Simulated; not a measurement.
# C3H11NSi: single points with varied inputs, part 2 of 2

Gaussian basis; the settings change from run to run. Earlier steps stand in the parts before.

## Step 6: RPA/STO-3G

This run has a point charge of -1.00 e beside it.

The input, in.yaml:

```yaml
crystal:
  periodic: [false, false, false]
  atoms:
    - {symbol: C, position_ang: [0.242641, -1.648299, -0.958131]}
    - {symbol: C, position_ang: [0.940344, -0.636591, -0.059822]}
    - {symbol: N, position_ang: [0.147821, 0.526552, 0.281419]}
    - {symbol: C, position_ang: [-0.095071, 1.445131, -0.805046]}
    - {symbol: Si, position_ang: [-0.817526, 0.563927, 1.700177]}
    - {symbol: H, position_ang: [-0.041930, -1.205929, -1.915553]}
    - {symbol: H, position_ang: [-0.662926, -2.033356, -0.482290]}
    - {symbol: H, position_ang: [0.902188, -2.494220, -1.168202]}
    - {symbol: H, position_ang: [1.245071, -1.128017, 0.869844]}
    - {symbol: H, position_ang: [1.865361, -0.295617, -0.545993]}
    - {symbol: H, position_ang: [-0.761215, 1.044972, -1.581807]}
    - {symbol: H, position_ang: [0.851429, 1.718276, -1.288371]}
    - {symbol: H, position_ang: [-0.548646, 2.364104, -0.425973]}
    - {symbol: H, position_ang: [-0.071373, -0.142884, 2.775258]}
    - {symbol: H, position_ang: [-1.058687, 1.987896, 2.056967]}
    - {symbol: H, position_ang: [-2.160278, -0.088650, 1.591824]}
basis:
  gaussian: {orbitals: STO-3G, point_charges: [{charge: -1.00, position_ang: [6.098, -0.237, -0.747]}]}
hamiltonian: {xc: {name: HSE06}}
correlation: {method: rpa}
```

On the command line:

```bash
$ dft run in.yaml --threads 4 --pin off --events-out ev --progress --plain --max-ram 11315MiB
```

What it wrote, shortened:

```text
Functional definition: HSE06
  name "HSE06"
  cite "Heyd, Scuseria & Ernzerhof, J. Chem. Phys. 118, 8207 (2003) doi:10.1063/1.1564060"
  cite "Krukau, Vydrov, Izmaylov & Scuseria, J. Chem. Phys. 125, 224106 (2006) doi:10.1063/1.2404663"
  cite "Heyd & Scuseria, J. Chem. Phys. 120, 7274 (2004) doi:10.1063/1.1668634"
  cite "Ernzerhof & Perdew, J. Chem. Phys. 109, 3313 (1998) doi:10.1063/1.476928"
  cite "Perdew, Burke & Ernzerhof, Phys. Rev. Lett. 77, 3865 (1996) doi:10.1103/PhysRevLett.77.3865"
  parent pbe
[...]
  # The whole range is PBE's own exchange, as in plane waves. The composition of these papers is wPBEh.
[...]
534 factors; integrals over basis functions are off by at most 3.7e-5 eV
99 factors; integrals over basis functions are off by at most 2.0e-7 eV
[...]
mean field -12499.89391902 eV, -459.3626287916 hartree, gradient 1.1e-6 eV, S^2 0.000000; 0 other end points of the search recorded, 0 dependent functions left out
9 core orbitals not correlated: weight in the atoms' cores, before any rotation towards them, 0.999 or more for the frozen orbitals, at most 0.000 for the correlated occupied ones
reference -12461.92012992 eV, -457.9671177819 hartree; 16, 16 occupied and 15, 15 virtual orbitals, 534 factors
Total energy: -12474.33257416 eV, -458.4232666942 hartree
```

Wall time 1 s (4 threads of Arm Neoverse V1, shared host).

## Step 7: PBEsol/cc-pVTZ-DK

Options: multiplicity 3, restricted open-shell orbitals.

Edit in.yaml of step 6 so:

```diff
@@ -20,4 +20,5 @@
 basis:
-  gaussian: {orbitals: STO-3G, point_charges: [{charge: -1.00, position_ang: [6.098, -0.237, -0.747]}]}
-hamiltonian: {xc: {name: HSE06}}
-correlation: {method: rpa}
+  gaussian: {orbitals: cc-pVTZ-DK}
+magnetization: {spin_polarized: false, initial_magnetization: 2}
+hamiltonian: {xc: {name: PBEsol}}
+output: {forces: true}
```

The command is unchanged.

What it wrote, shortened:

```text
Functional definition: PBEsol
  name "PBEsol"
  cite "Perdew et al., Phys. Rev. Lett. 100, 136406 (2008) doi:10.1103/PhysRevLett.100.136406"
  cite "Perdew, Burke & Ernzerhof, Phys. Rev. Lett. 77, 3865 (1996) doi:10.1103/PhysRevLett.77.3865"
  parent pbesol
[...]
1602 factors; their error is unknown
[...]
mean field -12627.65352450 eV, -464.0577076943 hartree, gradient 3.3e-5 eV, S^2 2.000000; 4 other end points of the search recorded, 0 dependent functions left out
[...]
reference -12627.65357931 eV, -464.0577097086 hartree; 26, 24 occupied and 282, 284 virtual orbitals, 1602 factors
Total energy: -12627.65357931 eV, -464.0577097086 hartree
Relativity: scalar
Atom 0 at     0.242641    -1.648299    -0.958131 Å, force    -0.451846     0.119615    -0.236000 eV/Å
Atom 1 at     0.940344    -0.636591    -0.059822 Å, force     0.535673     0.028010     0.186500 eV/Å
[...]
Atom 6 at    -0.662926    -2.033356    -0.482290 Å, force    -0.215854    -0.020719     0.191271 eV/Å
Atom 7 at     0.902188    -2.494220    -1.168202 Å, force     0.431979    -0.223697     0.059053 eV/Å
Atom 8 at     1.245071    -1.128017     0.869844 Å, force    -0.157659    -0.130260     0.487755 eV/Å
Atom 9 at     1.865361    -0.295617    -0.545993 Å, force     0.119456     0.228223    -0.230834 eV/Å
Atom 10 at    -0.761215     1.044972    -1.581807 Å, force    -0.219977    -0.495831    -0.107594 eV/Å
Atom 11 at     0.851429     1.718276    -1.288371 Å, force     0.281241    -0.148155    -0.174954 eV/Å
Atom 12 at    -0.548646     2.364104    -0.425973 Å, force    -0.361244     0.257993     0.422812 eV/Å
Atom 13 at    -0.071373    -0.142884     2.775258 Å, force     0.331323    -0.304349    -0.152397 eV/Å
Atom 14 at    -1.058687     1.987896     2.056967 Å, force     0.089346     0.383997    -0.433385 eV/Å
Atom 15 at    -2.160278    -0.088650     1.591824 Å, force    -0.177451    -0.142336    -0.227744 eV/Å
Dipole moment:     0.369081    -0.061155    -0.688432 e Å
```

Wall time 14 s (4 threads of Arm Neoverse V1, shared host); peak memory 0.75 GiB.

Largest force 4.004 eV/Å, dipole 3.76 D.

## Step 8: B2GP-PLYP/def2-mTZVP

This run has multiplicity 3, finite nuclei, the search for lower states set to off.

Edit in.yaml of step 7 so:

```diff
@@ -20,5 +20,5 @@
 basis:
-  gaussian: {orbitals: cc-pVTZ-DK}
-magnetization: {spin_polarized: false, initial_magnetization: 2}
-hamiltonian: {xc: {name: PBEsol}}
-output: {forces: true}
+  gaussian: {orbitals: def2-mTZVP, nuclear_model: gaussian}
+magnetization: {spin_polarized: true, initial_magnetization: 2}
+hamiltonian: {xc: {name: B2GP-PLYP}}
+scf: {lower_state_search: off}
```

Launched as before.

What it wrote, shortened:

```text
Functional definition: B2GP-PLYP
  name "B2GP-PLYP"
  cite "Karton, Tarnopolsky, Lamère, Schatz & Martin, J. Phys. Chem. A 112, 12868 (2008) doi:10.1021/jp801805p"
  cite "Becke, Phys. Rev. A 38, 3098 (1988) doi:10.1103/PhysRevA.38.3098"
  cite "Lee, Yang & Parr, Phys. Rev. B 37, 785 (1988) doi:10.1103/PhysRevB.37.785"
[...]
1266 factors; integrals over basis functions are off by at most 1.0e-3 eV
[...]
mean field -12634.11701346 eV, -464.2952365326 hartree, gradient 9.4e-6 eV, S^2 2.011103; 0 other end points of the search recorded, 0 dependent functions left out
9 core orbitals not correlated: weight in the atoms' cores, before any rotation towards them, 1.000 or more for the frozen orbitals, at most 0.000 for the correlated occupied ones
reference -12634.11717115 eV, -464.2952423277 hartree; 17, 15 occupied and 105, 107 virtual orbitals, 1266 factors
second order -20.85124950 eV of doubles, -0.00000000 eV of singles
Total energy: -12641.62362097 eV, -464.5710992705 hartree
Checks for a lower state left out: stability, starts, cluster_reference, orbital_swaps, neighbouring_geometries, increment
```

Run time: 3.3 s. Hardware: 4 threads of Arm Neoverse V1, shared host.

⟨S²⟩ 2.011.

## Step 9: B3LYP/pcseg-2

Set apart from the defaults: atoms shaken by 0.03 Å, high accuracy.

The input, in.yaml:

```yaml
crystal:
  periodic: [false, false, false]
  atoms:
    - {symbol: C, position_ang: [0.247584, -1.675393, -0.973737]}
    - {symbol: C, position_ang: [0.933245, -0.676971, -0.034105]}
    - {symbol: N, position_ang: [0.162235, 0.546518, 0.265981]}
    - {symbol: C, position_ang: [-0.087713, 1.471207, -0.793450]}
    - {symbol: Si, position_ang: [-0.798333, 0.534739, 1.724718]}
    - {symbol: H, position_ang: [-0.011818, -1.229813, -1.897977]}
    - {symbol: H, position_ang: [-0.701985, -2.001097, -0.465188]}
    - {symbol: H, position_ang: [0.878173, -2.478170, -1.122002]}
    - {symbol: H, position_ang: [1.246247, -1.086992, 0.865628]}
    - {symbol: H, position_ang: [1.892525, -0.339119, -0.526941]}
    - {symbol: H, position_ang: [-0.745871, 1.051381, -1.654556]}
    - {symbol: H, position_ang: [0.867903, 1.758947, -1.241443]}
    - {symbol: H, position_ang: [-0.530216, 2.352967, -0.423661]}
    - {symbol: H, position_ang: [-0.047317, -0.172890, 2.812199]}
    - {symbol: H, position_ang: [-1.079484, 1.917117, 2.052460]}
    - {symbol: H, position_ang: [-2.139218, -0.104752, 1.611620]}
basis:
  gaussian: {orbitals: pcseg-2}
hamiltonian: {xc: {name: B3LYP}}
accuracy: high
output: {forces: true}
```

Same command.

What it wrote, shortened:

```text
Functional definition: B3LYP
  name "B3LYP"
  cite "Stephens, Devlin, Chabalowski & Frisch, J. Phys. Chem. 98, 11623 (1994) doi:10.1021/j100096a001"
  cite "Becke, Phys. Rev. A 38, 3098 (1988) doi:10.1103/PhysRevA.38.3098"
  cite "Lee, Yang & Parr, Phys. Rev. B 37, 785 (1988) doi:10.1103/PhysRevB.37.785"
  cite "Vosko, Wilk & Nusair, Can. J. Phys. 58, 1200 (1980) doi:10.1139/p80-159"
[...]
5848 factors; integrals over basis functions are off by at most 1.9e-8 eV
[...]
mean field -12661.18300314 eV, -465.2898933072 hartree, gradient 8.0e-8 eV, S^2 0.000000; 0 other end points of the search recorded, 0 dependent functions left out
[...]
reference -12661.18305671 eV, -465.2898952760 hartree; 25, 25 occupied and 283, 283 virtual orbitals, 5848 factors
Total energy: -12661.18305671 eV, -465.2898952760 hartree
[...]
Atom 6 at    -0.701985    -2.001097    -0.465188 Å, force     0.786414    -0.018611    -0.651582 eV/Å
Atom 7 at     0.878173    -2.478170    -1.122002 Å, force     1.181925    -1.892926    -0.433379 eV/Å
Atom 8 at     1.246247    -1.086992     0.865628 Å, force     0.306205    -1.080003     1.701648 eV/Å
Atom 9 at     1.892525    -0.339119    -0.526941 Å, force    -0.689912    -0.247393     0.305506 eV/Å
Atom 10 at    -0.745871     1.051381    -1.654556 Å, force     0.816061     0.644528     1.232425 eV/Å
Atom 11 at     0.867903     1.758947    -1.241443 Å, force     0.016765     0.052973    -0.202300 eV/Å
Atom 12 at    -0.530216     2.352967    -0.423661 Å, force    -0.697542     1.018665     0.418831 eV/Å
Atom 13 at    -0.047317    -0.172890     2.812199 Å, force    -0.111888     0.159206    -0.269163 eV/Å
Atom 14 at    -1.079484     1.917117     2.052460 Å, force    -0.041697     0.628845     0.258701 eV/Å
Atom 15 at    -2.139218    -0.104752     1.611620 Å, force     0.020026    -0.147273     0.008321 eV/Å
Dipole moment:     0.109805    -0.057274    -0.154186 e Å
```

Wall time 45 s (4 threads of Arm Neoverse V1, shared host); peak memory 3.3 GiB.

Largest force 3.489 eV/Å, dipole 0.95 D.

## Step 10: SVWN5/def2-TZVPP

The input, in.yaml:

```yaml
crystal:
  periodic: [false, false, false]
  atoms:
    - {symbol: C, position_ang: [0.242641, -1.648299, -0.958131]}
    - {symbol: C, position_ang: [0.940344, -0.636591, -0.059822]}
    - {symbol: N, position_ang: [0.147821, 0.526552, 0.281419]}
    - {symbol: C, position_ang: [-0.095071, 1.445131, -0.805046]}
    - {symbol: Si, position_ang: [-0.817526, 0.563927, 1.700177]}
    - {symbol: H, position_ang: [-0.041930, -1.205929, -1.915553]}
    - {symbol: H, position_ang: [-0.662926, -2.033356, -0.482290]}
    - {symbol: H, position_ang: [0.902188, -2.494220, -1.168202]}
    - {symbol: H, position_ang: [1.245071, -1.128017, 0.869844]}
    - {symbol: H, position_ang: [1.865361, -0.295617, -0.545993]}
    - {symbol: H, position_ang: [-0.761215, 1.044972, -1.581807]}
    - {symbol: H, position_ang: [0.851429, 1.718276, -1.288371]}
    - {symbol: H, position_ang: [-0.548646, 2.364104, -0.425973]}
    - {symbol: H, position_ang: [-0.071373, -0.142884, 2.775258]}
    - {symbol: H, position_ang: [-1.058687, 1.987896, 2.056967]}
    - {symbol: H, position_ang: [-2.160278, -0.088650, 1.591824]}
basis:
  gaussian: {orbitals: def2-TZVPP}
hamiltonian: {xc: {name: SVWN5}}
```

The command is unchanged.

What it wrote:

```text
Functional definition: SVWN5
  name "SVWN5"
  cite "Dirac, Proc. Camb. Phil. Soc. 26, 376 (1930) doi:10.1017/S0305004100016108"
  cite "Slater, Phys. Rev. 81, 385 (1951) doi:10.1103/PhysRev.81.385"
  cite "Vosko, Wilk & Nusair, Can. J. Phys. 58, 1200 (1980) doi:10.1139/p80-159"
  exchange = slater_x
  correlation = vwn5_c
1632 factors; their error is unknown
mean field evaluation 1: about -12566.1843 eV, gradient 9.1e1 eV
mean field evaluation 2: about -12490.7834 eV, gradient 1.9e2 eV
mean field evaluation 4: about -12584.5579 eV, gradient 1.9e1 eV
mean field evaluation 8: about -12585.2577 eV, gradient 1.1e-1 eV
mean field evaluation 16: about -12585.2155 eV, gradient 3.2e-4 eV
mean field -12585.21553324 eV, -462.4981402812 hartree, gradient 7.5e-5 eV, S^2 0.000000; 0 other end points of the search recorded, 0 dependent functions left out
reference -12585.21558175 eV, -462.4981420637 hartree; 25, 25 occupied and 295, 295 virtual orbitals, 1632 factors
Total energy: -12585.21558175 eV, -462.4981420637 hartree
```

Run time: 1.9 s. Hardware: 4 threads of Arm Neoverse V1, shared host.

## Step 11: The runs in one table

```tsv
level	charge	multiplicity	geometry	functions	energy (eV)	time
wB97X-V/cc-pVTZ	0	1	shaken	308	-12634.846	63 s
HSE06/cc-pVDZ	0	1	shaken	129	-12647.991	8 s
revPBE/aug-cc-pVDZ	0	1	relaxed	218	-12656.332	3.2 s
HSE06/def2-mTZVP	0	1	shaken	131	-12649.171	1.2 s
RPA/STO-3G	0	1	relaxed, point charge	40	-12474.333	1 s
PBEsol/cc-pVTZ-DK	0	3	relaxed	308	-12627.654	14 s
B2GP-PLYP/def2-mTZVP	0	3	relaxed	131	-12641.624	3.3 s
B3LYP/pcseg-2	0	1	shaken	308	-12661.183	45 s
SVWN5/def2-TZVPP	0	1	relaxed	320	-12585.216	1.9 s
```

## Step 12: Outcome

The summary covers parts 1 to 2.

| quantity | value |
| --- | --- |
| runs | 9 |
| quickest | RPA/STO-3G, 1 s |
| slowest | wB97X-V/cc-pVTZ, 63 s |
| spread of total energies, same state and geometry | 71.1 eV |

What this shows: Run time spans a factor of 63, from RPA/STO-3G to wB97X-V/cc-pVTZ. The jobs differ in tasks and options as well as level. The totals spread over 71 eV; they can't be compared across methods or bases.
